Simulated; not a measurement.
## Molecular dynamics of Rb₂HgAuBr₆

Input file:

```yaml
accuracy: low
crystal:
  lattice:
    - [11.313983, 0.0, 0.0]
    - [0.0, 11.313983, 0.0]
    - [0.0, 0.0, 11.313983]
  atoms:
    - { symbol: Rb, position: [0.74020918, 0.6848926, 0.70776057] }
    - { symbol: Rb, position: [0.28920616, 0.21893823, 0.24240771] }
    - { symbol: Hg, position: [0.52116585, 0.52306893, 0.5107045] }
    - { symbol: Au, position: [-0.01693868, -0.04205366, 0.00879204] }
    - { symbol: Br, position: [0.26307762, 0.5089801, 0.51666846] }
    - { symbol: Br, position: [0.48404774, 0.47878158, 0.23097492] }
    - { symbol: Br, position: [0.7859118, 0.4994781, 0.47958279] }
    - { symbol: Br, position: [0.51513123, 0.2544809, 0.47734208] }
    - { symbol: Br, position: [0.51775294, 0.77865366, 0.53375306] }
    - { symbol: Br, position: [0.56908559, 0.45451533, 0.75125081] }
    - { symbol: Rb, position: [0.31042395, 0.27617157, 0.80595051] }
    - { symbol: Rb, position: [0.70730439, 0.73757904, 0.25015895] }
    - { symbol: Hg, position: [-0.00762467, 0.02503052, 0.50964454] }
    - { symbol: Au, position: [0.50659573, 0.51079661, 0.01507162] }
    - { symbol: Br, position: [0.72939979, 0.02445981, 0.49254741] }
    - { symbol: Br, position: [-0.01752466, 0.00437978, 0.2694244] }
    - { symbol: Br, position: [0.28652611, 0.03796715, 0.51650102] }
    - { symbol: Br, position: [0.01454124, 0.76002665, 0.4920483] }
    - { symbol: Br, position: [0.05944524, 0.25649349, 0.51664375] }
    - { symbol: Br, position: [-0.00361132, -0.03142644, 0.75719941] }
    - { symbol: Rb, position: [0.23437616, 0.71663371, 0.24937449] }
    - { symbol: Rb, position: [0.81591662, 0.23315492, 0.77874342] }
    - { symbol: Hg, position: [-0.03738964, 0.49548577, 0.02353122] }
    - { symbol: Au, position: [0.51539849, 0.02346025, 0.48273402] }
    - { symbol: Br, position: [0.74580795, 0.43115663, 0.05810776] }
    - { symbol: Br, position: [0.03174886, 0.46862289, 0.71680736] }
    - { symbol: Br, position: [0.27404865, 0.52696228, -0.0411053] }
    - { symbol: Br, position: [0.03767528, 0.27420048, 0.00599493] }
    - { symbol: Br, position: [-0.01462948, 0.72947328, 0.00884301] }
    - { symbol: Br, position: [0.05978866, 0.48557706, 0.23807223] }
    - { symbol: Rb, position: [0.83615498, 0.25339569, 0.27018104] }
    - { symbol: Rb, position: [0.27377147, 0.73333718, 0.73900699] }
    - { symbol: Hg, position: [0.47896173, -0.01682036, 0.02344603] }
    - { symbol: Au, position: [0.03597377, 0.50064267, 0.48190427] }
    - { symbol: Br, position: [0.20302691, -0.00780552, -0.00976132] }
    - { symbol: Br, position: [0.46399684, -0.01452763, 0.79174875] }
    - { symbol: Br, position: [0.77520373, -0.0428137, 0.02082825] }
    - { symbol: Br, position: [0.46050189, 0.73338333, -0.01834399] }
    - { symbol: Br, position: [0.47530912, 0.24053439, 0.01635604] }
    - { symbol: Br, position: [0.45412142, -0.04313963, 0.24790888] }
basis:
  ecutwfc: 420.0
kpoints:
  mp_grid: { grid: [1, 1, 1] }
hamiltonian:
  xc: pbe
scf:
  occupations: { method: fermi_dirac, width: 0.05 }
  lower_state_search: "off"
md:
  timestep: 3
  n_steps: 400
  ensemble: nve
  temperature: 1560.0
  initial_velocities: maxwell_boltzmann
  seed: 884629
```

Launched with:

```bash
$ dft run input.yaml --threads 4 --pin off --max-ram 10240MiB --backend cpu --events-out ev --progress --plain --runs-dir out
```

It goes on from the last frame of an earlier run, with new velocities.

Output, in part (step lines):

```
md step     0: t =     0.00 fs  T =  1560.0 K  F+E_penalty+E_count = -200819.95337841 eV  E_kin = 7.864178 eV  conserved = -200812.08920007 eV  (18 SCF iters)
md step     1: t =     3.00 fs  T =  1554.9 K  F+E_penalty+E_count = -200819.92754486 eV  E_kin = 7.838666 eV  conserved = -200812.08887933 eV  (16 SCF iters)
md step     2: t =     6.00 fs  T =  1548.0 K  F+E_penalty+E_count = -200819.89222708 eV  E_kin = 7.803640 eV  conserved = -200812.08858661 eV  (16 SCF iters)
md step     3: t =     9.00 fs  T =  1540.0 K  F+E_penalty+E_count = -200819.85178073 eV  E_kin = 7.763441 eV  conserved = -200812.08833938 eV  (16 SCF iters)
md step     4: t =    12.00 fs  T =  1531.8 K  F+E_penalty+E_count = -200819.80993660 eV  E_kin = 7.721789 eV  conserved = -200812.08814779 eV  (16 SCF iters)
md step     5: t =    15.00 fs  T =  1523.8 K  F+E_penalty+E_count = -200819.76963593 eV  E_kin = 7.681618 eV  conserved = -200812.08801762 eV  (6 SCF iters)
md step     6: t =    18.00 fs  T =  1516.5 K  F+E_penalty+E_count = -200819.73293079 eV  E_kin = 7.644979 eV  conserved = -200812.08795156 eV  (5 SCF iters)
md step     7: t =    21.00 fs  T =  1510.2 K  F+E_penalty+E_count = -200819.70094006 eV  E_kin = 7.612991 eV  conserved = -200812.08794913 eV  (4 SCF iters)
[... lines left out ...]
```

The steps, from the saved trajectory:

```
time (fs)  T (K)  potential energy less start (eV)  conserved less start (meV/atom)
        0   1560                             0.000                             0.00
       39   1484                             0.386                             0.01
       78   1294                             1.342                             0.02
      117   1122                             2.209                             0.04
      156   1268                             1.472                             0.00
      195   1265                             1.490                             0.04
      234   1309                             1.265                             0.01
      273   1237                             1.630                             0.03
      312   1228                             1.675                             0.03
      351   1193                             1.850                             0.03
      390   1271                             1.456                            -0.01
      429   1087                             2.386                             0.04
      468   1074                             2.450                             0.02
      507   1223                             1.699                             0.04
      546   1434                             0.634                            -0.01
      585   1150                             2.071                             0.05
      624   1159                             2.021                             0.01
      663   1140                             2.117                             0.04
      702   1308                             1.272                             0.01
      741   1288                             1.371                             0.02
      780   1238                             1.626                             0.02
      819   1343                             1.096                             0.02
      858   1303                             1.296                             0.01
      897   1263                             1.498                             0.00
      936   1168                             1.976                             0.03
      975   1069                             2.477                             0.03
     1014   1188                             1.877                             0.01
     1053   1293                             1.348                             0.03
     1092   1331                             1.155                             0.00
     1131   1180                             1.919                             0.03
     1170   1019                             2.728                             0.03
```

All steps were run. The conserved energy stayed within 0.064 meV per atom of its start (net change -0.03 meV per atom), so the integration is sound. A run of 1.2 ps of so small a system gives no equilibrium averages. Limits of this set-up: coarse k mesh, low accuracy level.

Mean squared displacements from the first frame to the last, about the centre of mass: Rb 1.74 Å², Hg 1.21 Å², Au 0.27 Å², Br 1.26 Å².

Last frame:

```xyz
40
Lattice="11.3140 0.0000 0.0000 0.0000 11.3140 0.0000 0.0000 0.0000 11.3140" Properties=species:S:1:pos:R:3
Rb 8.599 8.570 8.605
Rb 2.432 3.204 3.305
Hg 6.003 5.873 5.611
Au -0.209 -0.548 -0.191
Br 3.676 4.915 6.130
Br 5.407 6.000 2.707
Br 8.549 6.555 5.813
Br 5.701 2.409 6.554
Br 5.147 8.585 6.052
Br 5.931 5.255 8.582
Rb 2.329 2.727 8.012
Rb 7.929 8.478 3.168
Hg 0.358 -0.933 5.836
Au 5.768 5.261 -0.121
Br 8.145 -0.103 5.649
Br 0.245 -0.186 3.139
Br 3.155 0.300 5.825
Br 1.071 7.761 5.551
Br -0.240 2.914 5.136
Br 0.583 -0.122 8.204
Rb 3.243 8.909 2.420
Rb 8.735 3.155 7.963
Hg 0.455 4.973 0.033
Au 5.561 -0.050 6.079
Br 8.077 5.818 -0.306
Br 0.461 5.449 8.031
Br 3.264 4.360 0.093
Br -0.765 2.401 0.203
Br -0.004 7.969 -0.476
Br 0.033 5.287 2.960
Rb 8.397 3.424 2.119
Rb 4.337 8.474 9.799
Hg 4.975 1.090 0.467
Au 0.266 5.439 5.597
Br 2.177 0.244 0.400
Br 4.551 0.560 9.128
Br 8.991 -0.376 -1.100
Br 5.926 9.486 0.919
Br 7.240 2.449 -0.557
Br 5.331 1.180 2.925
```

Run time: 13 min on 4 threads of AMD EPYC 9R45 96-Core Processor (Zen 5), with other jobs on the host, peak memory 1.8 GiB.
